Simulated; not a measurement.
# C₂H₅BOS: a ladder of functionals and wavefunction methods

Aim: compute C₂H₅BOS with functionals from several rungs and with coupled cluster. The yardstick is the atomisation energy at the CCSD(T) limit.

The runs use an electronic-structure code, Gaussian basis; functionals in def2-TZVPP, the program's frozen cores in correlated methods.

Levels to be run: LDA (SPW92), PBE-D4, revPBE-D4, BLYP-D4, r2SCAN-D4, B97M-V, PBE0-D4, B3LYP-D4, r2SCANh-D4, r2SCAN0-D4, HSE06-D4, BHLYP-D4, CAM-B3LYP-D4, LC-ωPBE, ωB97X-V, ωB97M-V, B2PLYP, PBE-QIDH; CCSD(T)/def2-SVP; CCSD(T)/def2-TZVPP; MP2/def2-QZVPP; extrapolation to the limit; RPA on PBE.

## (1) The relaxed structure

An earlier PBE0-D4 in a triple-zeta def2 set relaxation fixed the geometry.

SMILES `BOC1CS1`, 10 atoms, charge 0, spin multiplicity 1.

Atoms are counted from 1 here; the program's logs count them from 0.

Bond lengths: B1–O2 1.349 Å, B1–H6 1.195 Å, B1–H7 1.196 Å, O2–C3 1.388 Å, C3–C4 1.471 Å, C3–S5 1.798 Å, C3–H8 1.085 Å, C4–S5 1.810 Å, C4–H9 1.084 Å, C4–H10 1.084 Å. Angles: O2–B1–H6 115.7°, O2–B1–H7 120.8°, H6–B1–H7 123.6°, B1–O2–C3 124.0°, O2–C3–C4 117.6°, O2–C3–S5 120.6°, O2–C3–H8 111.9°, C4–C3–S5 66.4°, C4–C3–H8 118.4°, S5–C3–H8 115.1°, C3–C4–S5 65.5°, C3–C4–H9 118.8°, C3–C4–H10 116.2°, S5–C4–H9 116.3°, S5–C4–H10 115.2°, H9–C4–H10 115.5°, C3–S5–C4 48.1°.

## (2) LDA

This LDA is Slater exchange with PW92 correlation.

in.yaml

```yaml
crystal:
  periodic: [false, false, false]
  atoms:
    - {symbol: B, position_ang: [-0.197335, -1.507659, 1.176832]}
    - {symbol: O, position_ang: [0.152197, -1.006651, -0.026115]}
    - {symbol: C, position_ang: [-0.339864, 0.183666, -0.543339]}
    - {symbol: C, position_ang: [0.631755, 1.240031, -0.866446]}
    - {symbol: S, position_ang: [-0.488746, 1.642058, 0.497214]}
    - {symbol: H, position_ang: [0.289686, -2.561334, 1.460084]}
    - {symbol: H, position_ang: [-0.956763, -0.917285, 1.888330]}
    - {symbol: H, position_ang: [-1.168025, 0.017500, -1.225075]}
    - {symbol: H, position_ang: [0.500432, 1.808304, -1.780579]}
    - {symbol: H, position_ang: [1.659762, 1.050171, -0.577905]}
basis:
  gaussian: {orbitals: def2-TZVPP}
hamiltonian: {xc: lda}
output: {orbitals: {seedname: orbitals}}
```

Launch:

```sh
dft run in.yaml --threads 4 --pin off --events-out ev --progress --plain --max-ram 10444MiB
```

The program printed:

```text
Functional definition: SPW92
  name "SPW92"
  cite "Dirac, Proc. Camb. Phil. Soc. 26, 376 (1930) doi:10.1017/S0305004100016108"
  cite "Slater, Phys. Rev. 81, 385 (1951) doi:10.1103/PhysRev.81.385"
  cite "Perdew & Wang, Phys. Rev. B 45, 13244 (1992) doi:10.1103/PhysRevB.45.13244"
  exchange = slater_x
  correlation = pw_c
1259 factors; their error is unknown
mean field evaluation 1: about -15623.5594 eV, gradient 7.7e1 eV
mean field evaluation 2: about -15565.9171 eV, gradient 1.7e2 eV
mean field evaluation 4: about -15636.0132 eV, gradient 2.1e1 eV
mean field evaluation 8: about -15636.7891 eV, gradient 1.7e-1 eV
mean field evaluation 16: about -15636.7644 eV, gradient 3.8e-4 eV
mean field -15636.76435993 eV, -574.6404912477 hartree, gradient 4.0e-5 eV, S^2 0.000000; 0 other end points of the search recorded, 0 dependent functions left out
reference -15636.76439934 eV, -574.6404926963 hartree; 23, 23 occupied and 213, 213 virtual orbitals, 1259 factors
Total energy: -15636.76439934 eV, -574.6404926963 hartree
```

Run time: 1 s. Hardware: 4 threads of AMD EPYC 7R13, shared host; peak memory 0.3 GiB.

Atomisation energy: 4518.7 kJ/mol (free atoms -15589.931 eV, run apart). HOMO -5.91 eV, LUMO -1.95 eV.

## (3) PBE-D4 (GGA)

Changes to in.yaml since step 2:

```diff
@@ -15,3 +15,3 @@
   gaussian: {orbitals: def2-TZVPP}
-hamiltonian: {xc: lda}
-output: {orbitals: {seedname: orbitals}}
+hamiltonian: {xc: pbe, dispersion: d4}
+output: {forces: true, orbitals: {seedname: orbitals}}
```

Launched as before.

The program printed (excerpt; [...] marks lines left out):

```text
Functional definition: PBE
  name "PBE"
  cite "Perdew, Burke & Ernzerhof, Phys. Rev. Lett. 77, 3865 (1996) doi:10.1103/PhysRevLett.77.3865"
  parent pbe
[...]
1259 factors; their error is unknown
[...]
mean field -15705.50866122 eV, -577.1667977237 hartree, gradient 1.6e-5 eV, S^2 0.000000; 0 other end points of the search recorded, 0 dependent functions left out
[...]
reference -15705.50870386 eV, -577.1667992908 hartree; 23, 23 occupied and 213, 213 virtual orbitals, 1259 factors
Total energy: -15705.72007489 eV, -577.1745670327 hartree
Atom 0 at    -0.197335    -1.507659     1.176832 Å, force    -0.069647    -0.135852     0.299377 eV/Å
Atom 1 at     0.152197    -1.006651    -0.026115 Å, force     0.280529    -0.394885    -0.166179 eV/Å
Atom 2 at    -0.339864     0.183666    -0.543339 Å, force    -0.171717     0.095425    -0.192935 eV/Å
Atom 3 at     0.631755     1.240031    -0.866446 Å, force     0.177419     0.089333    -0.135939 eV/Å
Atom 4 at    -0.488746     1.642058     0.497214 Å, force    -0.234591     0.363263     0.419032 eV/Å
Atom 5 at     0.289686    -2.561334     1.460084 Å, force     0.057856    -0.117806     0.017950 eV/Å
Atom 6 at    -0.956763    -0.917285     1.888330 Å, force    -0.080066     0.074849     0.076555 eV/Å
Atom 7 at    -1.168025     0.017500    -1.225075 Å, force    -0.183862    -0.058373    -0.154055 eV/Å
Atom 8 at     0.500432     1.808304    -1.780579 Å, force    -0.006697     0.118137    -0.207184 eV/Å
Atom 9 at     1.659762     1.050171    -0.577905 Å, force     0.230776    -0.034092     0.043378 eV/Å
Dipole moment:     0.041586     0.069103    -0.334760 e Å
```

Wall time 1.9 s (4 threads of AMD EPYC 7R13, shared host); peak memory 0.31 GiB.

Atomisation energy: 4007.6 kJ/mol (free atoms -15664.184 eV, run apart). HOMO -5.78 eV, LUMO -1.67 eV.

## (4) revPBE-D4 (GGA)

Changes to in.yaml since step 3:

```diff
@@ -15,3 +15,3 @@
   gaussian: {orbitals: def2-TZVPP}
-hamiltonian: {xc: pbe, dispersion: d4}
-output: {forces: true, orbitals: {seedname: orbitals}}
+hamiltonian: {xc: {name: revPBE}, dispersion: d4}
+output: {orbitals: {seedname: orbitals}}
```

Same command.

The program printed:

```text
Functional definition: revPBE
  name "revPBE"
  cite "Zhang & Yang, Phys. Rev. Lett. 80, 890 (1998) doi:10.1103/PhysRevLett.80.890"
  cite "Perdew, Burke & Ernzerhof, Phys. Rev. Lett. 77, 3865 (1996) doi:10.1103/PhysRevLett.77.3865"
  parameter kappa = 1.245
  parameter beta = 0.06672455060314922
  exchange = pbe_x(kappa = kappa, mu = beta*pi^2/3)
  correlation = pbe_c(beta = beta)
1259 factors; their error is unknown
mean field evaluation 1: about -15701.0696 eV, gradient 7.3e1 eV
mean field evaluation 2: about -15648.7871 eV, gradient 1.6e2 eV
mean field evaluation 4: about -15712.2606 eV, gradient 1.9e1 eV
mean field evaluation 8: about -15712.9130 eV, gradient 1.5e-1 eV
mean field evaluation 16: about -15712.8868 eV, gradient 4.1e-4 eV
mean field -15712.88681294 eV, -577.4379397982 hartree, gradient 4.1e-5 eV, S^2 0.000000; 0 other end points of the search recorded, 0 dependent functions left out
reference -15712.88686658 eV, -577.4379417696 hartree; 23, 23 occupied and 213, 213 virtual orbitals, 1259 factors
Total energy: -15713.58152515 eV, -577.4634700010 hartree
```

It took 1.5 s on 4 threads of AMD EPYC 7R13, shared host; peak memory 0.31 GiB.

Atomisation energy: 3901.5 kJ/mol (free atoms -15673.145 eV, run apart). HOMO -5.72 eV, LUMO -1.57 eV.

## (5) BLYP-D4 (GGA)

Changes to in.yaml since step 4:

```diff
@@ -15,3 +15,3 @@
   gaussian: {orbitals: def2-TZVPP}
-hamiltonian: {xc: {name: revPBE}, dispersion: d4}
+hamiltonian: {xc: {name: BLYP}, dispersion: d4}
 output: {orbitals: {seedname: orbitals}}
```

Launched as before.

The program printed:

```text
Functional definition: BLYP
  name "BLYP"
  cite "Becke, Phys. Rev. A 38, 3098 (1988) doi:10.1103/PhysRevA.38.3098"
  cite "Lee, Yang & Parr, Phys. Rev. B 37, 785 (1988) doi:10.1103/PhysRevB.37.785"
  parameter beta = 0.0042
  parameter a = 0.04918
  parameter b = 0.132
  parameter c = 0.2533
  parameter d = 0.349
  exchange = b88_x(beta = beta)
  correlation = lyp_c(a = a, b = b, c = c, d = d)
1259 factors; their error is unknown
mean field evaluation 1: about -15700.7685 eV, gradient 7.9e1 eV
mean field evaluation 2: about -15636.0525 eV, gradient 1.8e2 eV
mean field evaluation 4: about -15713.6448 eV, gradient 2.2e1 eV
mean field evaluation 8: about -15714.5463 eV, gradient 1.9e-1 eV
mean field evaluation 16: about -15714.5181 eV, gradient 3.7e-4 eV
mean field -15714.51809685 eV, -577.4978883763 hartree, gradient 4.2e-5 eV, S^2 0.000000; 0 other end points of the search recorded, 0 dependent functions left out
reference -15714.51845674 eV, -577.4979016021 hartree; 23, 23 occupied and 213, 213 virtual orbitals, 1259 factors
Total energy: -15714.99462955 eV, -577.5154006301 hartree
```

Run time: 1.7 s. Hardware: 4 threads of AMD EPYC 7R13, shared host; peak memory 0.31 GiB.

Atomisation energy: 3890.2 kJ/mol (free atoms -15674.675 eV, run apart). HOMO -5.61 eV, LUMO -1.54 eV.

## (6) r2SCAN-D4 (meta-GGA)

Changes to in.yaml since step 5:

```diff
@@ -15,3 +15,3 @@
   gaussian: {orbitals: def2-TZVPP}
-hamiltonian: {xc: {name: BLYP}, dispersion: d4}
-output: {orbitals: {seedname: orbitals}}
+hamiltonian: {xc: r2scan, dispersion: d4}
+output: {forces: true, orbitals: {seedname: orbitals}}
```

The command is unchanged.

The program printed (excerpt; [...] marks lines left out):

```text
Functional definition: r2SCAN
  name "r2SCAN"
  cite "Furness, Kaplan, Ning, Perdew & Sun, J. Phys. Chem. Lett. 11, 8208 (2020) doi:10.1021/acs.jpclett.0c02405"
  cite "Furness, Kaplan, Ning, Perdew & Sun, J. Phys. Chem. Lett. 11, 9248 (2020) doi:10.1021/acs.jpclett.0c03077"
  parent r2scan
[...]
1259 factors; their error is unknown
[...]
mean field -15712.82433777 eV, -577.4356438780 hartree, gradient 6.3e-5 eV, S^2 0.000000; 0 other end points of the search recorded, 0 dependent functions left out
[...]
reference -15712.82435055 eV, -577.4356443480 hartree; 23, 23 occupied and 213, 213 virtual orbitals, 1259 factors
Total energy: -15712.87509039 eV, -577.4375090024 hartree
Atom 0 at    -0.197335    -1.507659     1.176832 Å, force    -0.044724    -0.108558     0.201787 eV/Å
Atom 1 at     0.152197    -1.006651    -0.026115 Å, force     0.152860    -0.222481    -0.010053 eV/Å
Atom 2 at    -0.339864     0.183666    -0.543339 Å, force    -0.170583     0.122463    -0.235110 eV/Å
Atom 3 at     0.631755     1.240031    -0.866446 Å, force     0.174687     0.022486    -0.148088 eV/Å
Atom 4 at    -0.488746     1.642058     0.497214 Å, force    -0.118592     0.192985     0.231110 eV/Å
Atom 5 at     0.289686    -2.561334     1.460084 Å, force    -0.012117     0.034034    -0.019325 eV/Å
Atom 6 at    -0.956763    -0.917285     1.888330 Å, force     0.023279    -0.013124    -0.031711 eV/Å
Atom 7 at    -1.168025     0.017500    -1.225075 Å, force     0.004796    -0.020288     0.006330 eV/Å
Atom 8 at     0.500432     1.808304    -1.780579 Å, force     0.001314    -0.004587     0.006635 eV/Å
Atom 9 at     1.659762     1.050171    -0.577905 Å, force    -0.010920    -0.002929    -0.001576 eV/Å
Dipole moment:     0.047343     0.048946    -0.337816 e Å
```

Wall time 3.3 s (4 threads of AMD EPYC 7R13, shared host); peak memory 0.33 GiB.

Atomisation energy: 3919.8 kJ/mol (free atoms -15672.249 eV, run apart). HOMO -6.00 eV, LUMO -1.30 eV.

## (7) B97M-V (meta-GGA)

Changes to in.yaml since step 6:

```diff
@@ -15,3 +15,3 @@
   gaussian: {orbitals: def2-TZVPP}
-hamiltonian: {xc: r2scan, dispersion: d4}
-output: {forces: true, orbitals: {seedname: orbitals}}
+hamiltonian: {xc: {name: B97M-V}}
+output: {orbitals: {seedname: orbitals}}
```

Same command.

The program printed (excerpt; [...] marks lines left out):

```text
Functional definition: B97M-V
  name "B97M-V"
  cite "Mardirossian & Head-Gordon, J. Chem. Phys. 142, 074111 (2015) doi:10.1063/1.4907719"
  cite "Becke, J. Chem. Phys. 107, 8554 (1997) doi:10.1063/1.475007"
  cite "Vydrov & Van Voorhis, J. Chem. Phys. 133, 244103 (2010) doi:10.1063/1.3521275"
  # Of w^i u^j: cxij and so on, Table III.
[...]
  gx(w, u) = cx00 + cx01*u + cx02*u^2 + (cx10 + cx11*u)*w
  gss(w, u) = css00 + css02*u^2 + css10*w + (css32*w^3 + css42*w^4)*u^2
  gos(w, u) = cos00 + cos01*u + cos03*u^3 + cos10*w + cos32*w^3*u^2
[...]
      + integral(e_c_pw_mod_opposite_spin*gos(b97_w_opposite, b97_u_opposite)) + vv10(b, c)
1259 factors; their error is unknown
[...]
mean field -15713.35333239 eV, -577.4550840719 hartree, gradient 4.0e-5 eV, S^2 0.000000; 0 other end points of the search recorded, 0 dependent functions left out
reference -15713.35339614 eV, -577.4550864146 hartree; 23, 23 occupied and 213, 213 virtual orbitals, 1259 factors
Total energy: -15713.35339614 eV, -577.4550864146 hartree
```

Wall time 5.5 s (4 threads of AMD EPYC 7R13, shared host); peak memory 0.38 GiB.

With the free atoms at this level, -15672.797 eV in sum, the atomisation energy is 3913.1 kJ/mol. HOMO -6.09 eV, LUMO -1.42 eV.

## (8) PBE0-D4 (hybrid)

Changes to in.yaml since step 7:

```diff
@@ -15,3 +15,3 @@
   gaussian: {orbitals: def2-TZVPP}
-hamiltonian: {xc: {name: B97M-V}}
+hamiltonian: {xc: pbe0, dispersion: d4}
 output: {orbitals: {seedname: orbitals}}
```

The command is unchanged.

The program printed:

```text
Functional definition: PBE0
  name "PBE0"
  cite "Adamo & Barone, J. Chem. Phys. 110, 6158 (1999) doi:10.1063/1.478522"
  cite "Perdew, Burke & Ernzerhof, Phys. Rev. Lett. 77, 3865 (1996) doi:10.1103/PhysRevLett.77.3865"
  parent pbe
  parameter a = 0.25
  parameter kappa = 0.804
  parameter beta = 0.06672455060314922
  exchange = (1 - a)*pbe_x(kappa = kappa, mu = beta*pi^2/3) + a*exact_x
  correlation = pbe_c(beta = beta)
1290 factors; their error is unknown
mean field evaluation 1: about -15700.2213 eV, gradient 5.6e1 eV
mean field evaluation 2: about -15688.5243 eV, gradient 9.1e1 eV
mean field evaluation 4: about -15706.7506 eV, gradient 5.3e0 eV
mean field evaluation 8: about -15706.8067 eV, gradient 1.2e-1 eV
mean field evaluation 16: about -15706.8094 eV, gradient 1.6e-4 eV
mean field -15706.80937607 eV, -577.2145981128 hartree, gradient 6.4e-5 eV, S^2 0.000000; 0 other end points of the search recorded, 0 dependent functions left out
reference -15706.80940769 eV, -577.2145992748 hartree; 23, 23 occupied and 213, 213 virtual orbitals, 1290 factors
Total energy: -15706.98633583 eV, -577.2211012642 hartree
```

Run time: 2.3 s. Hardware: 4 threads of AMD EPYC 7R13, shared host; peak memory 0.54 GiB.

With the free atoms at this level, -15666.318 eV in sum, the atomisation energy is 3923.9 kJ/mol. HOMO -7.00 eV, LUMO -0.67 eV.

## (9) B3LYP-D4 (hybrid)

B3LYP here takes the VWN-RPA correlation.

Changes to in.yaml since step 8:

```diff
@@ -15,3 +15,3 @@
   gaussian: {orbitals: def2-TZVPP}
-hamiltonian: {xc: pbe0, dispersion: d4}
-output: {orbitals: {seedname: orbitals}}
+hamiltonian: {xc: {name: B3LYP}, dispersion: d4}
+output: {forces: true, orbitals: {seedname: orbitals}}
```

The command is unchanged.

The program printed (excerpt; [...] marks lines left out):

```text
Functional definition: B3LYP
  name "B3LYP"
  cite "Stephens, Devlin, Chabalowski & Frisch, J. Phys. Chem. 98, 11623 (1994) doi:10.1021/j100096a001"
  cite "Becke, Phys. Rev. A 38, 3098 (1988) doi:10.1103/PhysRevA.38.3098"
  cite "Lee, Yang & Parr, Phys. Rev. B 37, 785 (1988) doi:10.1103/PhysRevB.37.785"
  cite "Vosko, Wilk & Nusair, Can. J. Phys. 58, 1200 (1980) doi:10.1139/p80-159"
[...]
1271 factors; their error is unknown
[...]
mean field -15717.03555483 eV, -577.5904032507 hartree, gradient 1.4e-5 eV, S^2 0.000000; 0 other end points of the search recorded, 0 dependent functions left out
[...]
reference -15717.03582031 eV, -577.5904130069 hartree; 23, 23 occupied and 213, 213 virtual orbitals, 1271 factors
Total energy: -15717.37803631 eV, -577.6029892128 hartree
Atom 0 at    -0.197335    -1.507659     1.176832 Å, force    -0.026888    -0.150007     0.187951 eV/Å
Atom 1 at     0.152197    -1.006651    -0.026115 Å, force     0.080478    -0.220130     0.075663 eV/Å
Atom 2 at    -0.339864     0.183666    -0.543339 Å, force    -0.177216     0.022756    -0.352481 eV/Å
Atom 3 at     0.631755     1.240031    -0.866446 Å, force     0.274554     0.014687    -0.273194 eV/Å
Atom 4 at    -0.488746     1.642058     0.497214 Å, force    -0.219881     0.339275     0.397557 eV/Å
Atom 5 at     0.289686    -2.561334     1.460084 Å, force    -0.057775     0.109451    -0.011460 eV/Å
Atom 6 at    -0.956763    -0.917285     1.888330 Å, force     0.088755    -0.088184    -0.076372 eV/Å
Atom 7 at    -1.168025     0.017500    -1.225075 Å, force     0.069428    -0.004769     0.045626 eV/Å
Atom 8 at     0.500432     1.808304    -1.780579 Å, force     0.034417    -0.044895     0.055736 eV/Å
Atom 9 at     1.659762     1.050171    -0.577905 Å, force    -0.065873     0.021816    -0.049026 eV/Å
Dipole moment:     0.034297     0.063900    -0.320234 e Å
```

Run time: 3.4 s. Hardware: 4 threads of AMD EPYC 7R13, shared host; peak memory 0.63 GiB.

Atomisation energy: 3887.5 kJ/mol (free atoms -15677.087 eV, run apart). HOMO -6.76 eV, LUMO -0.91 eV.

## (10) r2SCANh-D4 (hybrid)

Changes to in.yaml since step 9:

```diff
@@ -15,3 +15,3 @@
   gaussian: {orbitals: def2-TZVPP}
-hamiltonian: {xc: {name: B3LYP}, dispersion: d4}
-output: {forces: true, orbitals: {seedname: orbitals}}
+hamiltonian: {xc: {name: r2SCANh}, dispersion: d4}
+output: {orbitals: {seedname: orbitals}}
```

Same command.

The program printed (excerpt; [...] marks lines left out):

```text
Functional definition: r2SCANh
  name "r2SCANh"
  cite "Bursch, Neugebauer, Ehlert & Grimme, J. Chem. Phys. 156, 134105 (2022) doi:10.1063/5.0086040"
  cite "Furness, Kaplan, Ning, Perdew & Sun, J. Phys. Chem. Lett. 11, 8208 (2020) doi:10.1021/acs.jpclett.0c02405"
  cite "Furness, Kaplan, Ning, Perdew & Sun, J. Phys. Chem. Lett. 11, 9248 (2020) doi:10.1021/acs.jpclett.0c03077"
  parent r2scan
[...]
1259 factors; their error is unknown
[...]
mean field -15712.54304514 eV, -577.4253065647 hartree, gradient 2.3e-5 eV, S^2 0.000000; 0 other end points of the search recorded, 0 dependent functions left out
reference -15712.54305686 eV, -577.4253069954 hartree; 23, 23 occupied and 213, 213 virtual orbitals, 1259 factors
Total energy: -15712.59674916 eV, -577.4272801512 hartree
```

It took 3.3 s on 4 threads of AMD EPYC 7R13, shared host; peak memory 0.57 GiB.

With the free atoms at this level, -15672.264 eV in sum, the atomisation energy is 3891.6 kJ/mol. HOMO -6.46 eV, LUMO -0.95 eV.

## (11) r2SCAN0-D4 (hybrid)

Changes to in.yaml since step 10:

```diff
@@ -15,3 +15,3 @@
   gaussian: {orbitals: def2-TZVPP}
-hamiltonian: {xc: {name: r2SCANh}, dispersion: d4}
+hamiltonian: {xc: {name: r2SCAN0}, dispersion: d4}
 output: {orbitals: {seedname: orbitals}}
```

Same command.

The program printed (excerpt; [...] marks lines left out):

```text
Functional definition: r2SCAN0
  name "r2SCAN0"
  cite "Bursch, Neugebauer, Ehlert & Grimme, J. Chem. Phys. 156, 134105 (2022) doi:10.1063/5.0086040"
  cite "Furness, Kaplan, Ning, Perdew & Sun, J. Phys. Chem. Lett. 11, 8208 (2020) doi:10.1021/acs.jpclett.0c02405"
  cite "Furness, Kaplan, Ning, Perdew & Sun, J. Phys. Chem. Lett. 11, 9248 (2020) doi:10.1021/acs.jpclett.0c03077"
  parent r2scan
[...]
1290 factors; their error is unknown
[...]
mean field -15712.15248055 eV, -577.4109535807 hartree, gradient 1.7e-5 eV, S^2 0.000000; 0 other end points of the search recorded, 0 dependent functions left out
reference -15712.15249068 eV, -577.4109539530 hartree; 23, 23 occupied and 213, 213 virtual orbitals, 1290 factors
Total energy: -15712.21183090 eV, -577.4131346659 hartree
```

Run time: 3.4 s. Hardware: 4 threads of AMD EPYC 7R13, shared host; peak memory 0.57 GiB.

Atomisation energy: 3851.3 kJ/mol (free atoms -15672.296 eV, run apart). HOMO -7.15 eV, LUMO -0.43 eV.

## (12) HSE06-D4 (hybrid)

HSE06 is the plane-wave form, built on full-range PBE exchange.

Changes to in.yaml since step 11:

```diff
@@ -15,3 +15,3 @@
   gaussian: {orbitals: def2-TZVPP}
-hamiltonian: {xc: {name: r2SCAN0}, dispersion: d4}
+hamiltonian: {xc: hse06, dispersion: d4}
 output: {orbitals: {seedname: orbitals}}
```

The command is unchanged.

The program printed (excerpt; [...] marks lines left out):

```text
Functional definition: HSE06
  name "HSE06"
  cite "Heyd, Scuseria & Ernzerhof, J. Chem. Phys. 118, 8207 (2003) doi:10.1063/1.1564060"
  cite "Krukau, Vydrov, Izmaylov & Scuseria, J. Chem. Phys. 125, 224106 (2006) doi:10.1063/1.2404663"
  cite "Heyd & Scuseria, J. Chem. Phys. 120, 7274 (2004) doi:10.1063/1.1668634"
  cite "Ernzerhof & Perdew, J. Chem. Phys. 109, 3313 (1998) doi:10.1063/1.476928"
  cite "Perdew, Burke & Ernzerhof, Phys. Rev. Lett. 77, 3865 (1996) doi:10.1103/PhysRevLett.77.3865"
  parent pbe
[...]
  # The whole range is PBE's own exchange, as in plane waves. The composition of these papers is wPBEh.
[...]
1290 factors; their error is unknown
108 factors; integrals over basis functions are off by at most 4.0e-7 eV
[...]
mean field -15706.33995262 eV, -577.1973471191 hartree, gradient 6.0e-5 eV, S^2 0.000000; 0 other end points of the search recorded, 0 dependent functions left out
reference -15706.33999475 eV, -577.1973486676 hartree; 23, 23 occupied and 213, 213 virtual orbitals, 1290 factors
Total energy: -15706.50389665 eV, -577.2033719511 hartree
```

Wall time 2.4 s (4 threads of AMD EPYC 7R13, shared host); peak memory 0.57 GiB.

Atomisation energy: 3927.2 kJ/mol (free atoms -15665.802 eV, run apart). HOMO -6.60 eV, LUMO -1.05 eV.

## (13) BHLYP-D4 (hybrid)

Changes to in.yaml since step 12:

```diff
@@ -15,3 +15,3 @@
   gaussian: {orbitals: def2-TZVPP}
-hamiltonian: {xc: hse06, dispersion: d4}
+hamiltonian: {xc: {name: BHLYP}, dispersion: d4}
 output: {orbitals: {seedname: orbitals}}
```

Launched as before.

The program printed:

```text
Functional definition: BHLYP
  name "BHLYP"
  cite "Becke, J. Chem. Phys. 98, 1372 (1993) doi:10.1063/1.464304"
  cite "Becke, Phys. Rev. A 38, 3098 (1988) doi:10.1103/PhysRevA.38.3098"
  cite "Lee, Yang & Parr, Phys. Rev. B 37, 785 (1988) doi:10.1103/PhysRevB.37.785"
  parameter a = 0.5
  exchange = (1 - a)*b88_x + a*exact_x
  correlation = lyp_c
1458 factors; their error is unknown
mean field evaluation 1: about -15709.3237 eV, gradient 4.6e1 eV
mean field evaluation 2: about -15707.6244 eV, gradient 5.5e1 eV
mean field evaluation 4: about -15713.5206 eV, gradient 2.2e0 eV
mean field evaluation 8: about -15713.5323 eV, gradient 4.4e-2 eV
mean field evaluation 16: about -15713.5639 eV, gradient 5.3e-5 eV
mean field -15713.56385822 eV, -577.4628207536 hartree, gradient 5.3e-5 eV, S^2 0.000000; 0 other end points of the search recorded, 0 dependent functions left out
reference -15713.56403738 eV, -577.4628273374 hartree; 23, 23 occupied and 213, 213 virtual orbitals, 1458 factors
Total energy: -15713.81349863 eV, -577.4719948694 hartree
```

Wall time 2.2 s (4 threads of AMD EPYC 7R13, shared host); peak memory 0.57 GiB.

With the free atoms at this level, -15674.850 eV in sum, the atomisation energy is 3759.4 kJ/mol. HOMO -8.10 eV, LUMO 0.32 eV.

(Part 1 of 2 ends here.)
